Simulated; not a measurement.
Relaxation of a periodic cell of 17 atoms, CuSi₈C₈ (host SiC, host structure F-43m, interstitial Cu), to a largest force component of 0.08 eV/Å in at most 25 steps.

Computed with an electronic-structure code, DFT PBE-D3(BJ), scalar-relativistic, plane waves, PAW. Settings: accuracy low, PAW set soft_1, cutoff 420 eV, k mesh 2x2x2, fermi-dirac smearing 0.02 eV, spin collinear.

```xyz
17
Lattice="0.0000 4.3580 4.3580 4.3580 0.0000 4.3580 4.3580 4.3580 0.0000" Properties=species:S:1:pos:R:3
Si 0.000 0.000 0.000
C 1.089 1.089 1.089
Si 2.179 2.179 0.000
C 3.268 3.268 1.089
Si 2.179 0.000 2.179
C 3.268 1.089 3.268
Si 4.358 2.179 2.179
C 5.447 3.268 3.268
Si 0.000 2.179 2.179
C 1.089 3.268 3.268
Si 2.179 4.358 2.179
C 3.268 5.447 3.268
Si 2.179 2.179 4.358
C 3.268 3.268 5.447
Si 4.358 4.358 4.358
C 5.447 5.447 5.447
Cu 7.649 5.486 5.407
```

Task: Where does it end, and by what steps?

Result: It converged. The force dipped under the threshold on the way, but the program's further checks kept it going. Limits of this set-up: coarse k mesh, a small cell, in which the defect meets its images, a typed lattice constant that wasn't relaxed here, low accuracy level. After 25 steps the energy has fallen by 4.369 eV; Cu17 moved furthest, 1.72 Å. Parted: C4–Cu17 (2.22 → 3.61 Å), Si11–Cu17 (1.95 → 3.77 Å), C12–Cu17 (2.22 → 3.61 Å), C16–Cu17 (2.20 → 3.61 Å). Joined: Si3–Cu17 (3.57 → 2.27 Å), Si7–Cu17 (3.56 → 2.27 Å), C8–Cu17 (3.72 → 1.96 Å), Si15–Cu17 (3.56 → 2.27 Å).

```json
{"step": "0", "energy less start (eV)": "0.0000", "largest force component (eV/Å)": "6.093", "accepted": "yes"}
{"step": "1", "energy less start (eV)": "-2.2733", "largest force component (eV/Å)": "1.516", "accepted": "yes"}
{"step": "2", "energy less start (eV)": "-2.4543", "largest force component (eV/Å)": "0.327", "accepted": "yes"}
{"step": "3", "energy less start (eV)": "-2.4620", "largest force component (eV/Å)": "0.268", "accepted": "yes"}
{"step": "4", "energy less start (eV)": "-2.4726", "largest force component (eV/Å)": "0.062", "accepted": "yes"}
{"step": "5", "energy less start (eV)": "-2.4734", "largest force component (eV/Å)": "0.079", "accepted": "yes"}
{"step": "6", "energy less start (eV)": "-2.4749", "largest force component (eV/Å)": "0.091", "accepted": "yes"}
{"step": "7", "energy less start (eV)": "-2.4769", "largest force component (eV/Å)": "0.051", "accepted": "yes"}
{"step": "8", "energy less start (eV)": "-2.4769", "largest force component (eV/Å)": "0.051", "accepted": "yes"}
{"step": "9", "energy less start (eV)": "-2.4784", "largest force component (eV/Å)": "0.050", "accepted": "yes"}
{"step": "10", "energy less start (eV)": "-2.4793", "largest force component (eV/Å)": "0.042", "accepted": "yes"}
{"step": "11", "energy less start (eV)": "-2.4807", "largest force component (eV/Å)": "0.060", "accepted": "yes"}
{"step": "12", "energy less start (eV)": "-2.4814", "largest force component (eV/Å)": "0.041", "accepted": "yes"}
{"step": "13", "energy less start (eV)": "-2.4827", "largest force component (eV/Å)": "0.057", "accepted": "yes"}
{"step": "14", "energy less start (eV)": "-2.4899", "largest force component (eV/Å)": "0.193", "accepted": "yes"}
{"step": "15", "energy less start (eV)": "-2.5038", "largest force component (eV/Å)": "0.339", "accepted": "yes"}
{"step": "16", "energy less start (eV)": "-2.5291", "largest force component (eV/Å)": "0.548", "accepted": "yes"}
{"step": "17", "energy less start (eV)": "-2.5655", "largest force component (eV/Å)": "0.579", "accepted": "yes"}
{"step": "18", "energy less start (eV)": "-2.7129", "largest force component (eV/Å)": "0.532", "accepted": "yes"}
{"step": "19", "energy less start (eV)": "-2.8621", "largest force component (eV/Å)": "0.616", "accepted": "yes"}
{"step": "20", "energy less start (eV)": "-3.0578", "largest force component (eV/Å)": "0.779", "accepted": "yes"}
{"step": "21", "energy less start (eV)": "-3.2509", "largest force component (eV/Å)": "1.293", "accepted": "yes"}
{"step": "22", "energy less start (eV)": "-3.5978", "largest force component (eV/Å)": "1.172", "accepted": "yes"}
{"step": "23", "energy less start (eV)": "-4.0385", "largest force component (eV/Å)": "0.789", "accepted": "yes"}
{"step": "24", "energy less start (eV)": "-4.3490", "largest force component (eV/Å)": "0.198", "accepted": "yes"}
{"step": "25", "energy less start (eV)": "-4.3694", "largest force component (eV/Å)": "0.047", "accepted": "yes"}
```

```xyz
17
Lattice="0.0000 4.3580 4.3580 4.3580 0.0000 4.3580 4.3580 4.3580 0.0000" Properties=species:S:1:pos:R:3
Si -0.061 -0.153 0.063
C 1.068 0.987 1.192
Si 2.206 2.115 0.064
C 3.201 3.212 1.156
Si 2.116 -0.062 2.245
C 3.167 0.989 3.291
Si 4.295 2.117 2.148
C 5.422 3.245 3.292
Si -0.062 2.117 2.330
C 1.034 3.214 3.323
Si 2.117 4.297 2.233
C 3.199 5.379 3.323
Si 2.025 2.118 4.421
C 3.165 3.248 5.550
Si 4.294 4.387 4.421
C 5.390 5.381 5.514
Cu 8.653 6.473 4.421
```

Whether the end is a true minimum wasn't checked by a vibrational analysis.

Run time: 2.4 min on 1 thread of Intel(R) Xeon(R) 6975P-C (Granite Rapids), on a shared host, peak memory 0.57 GiB.
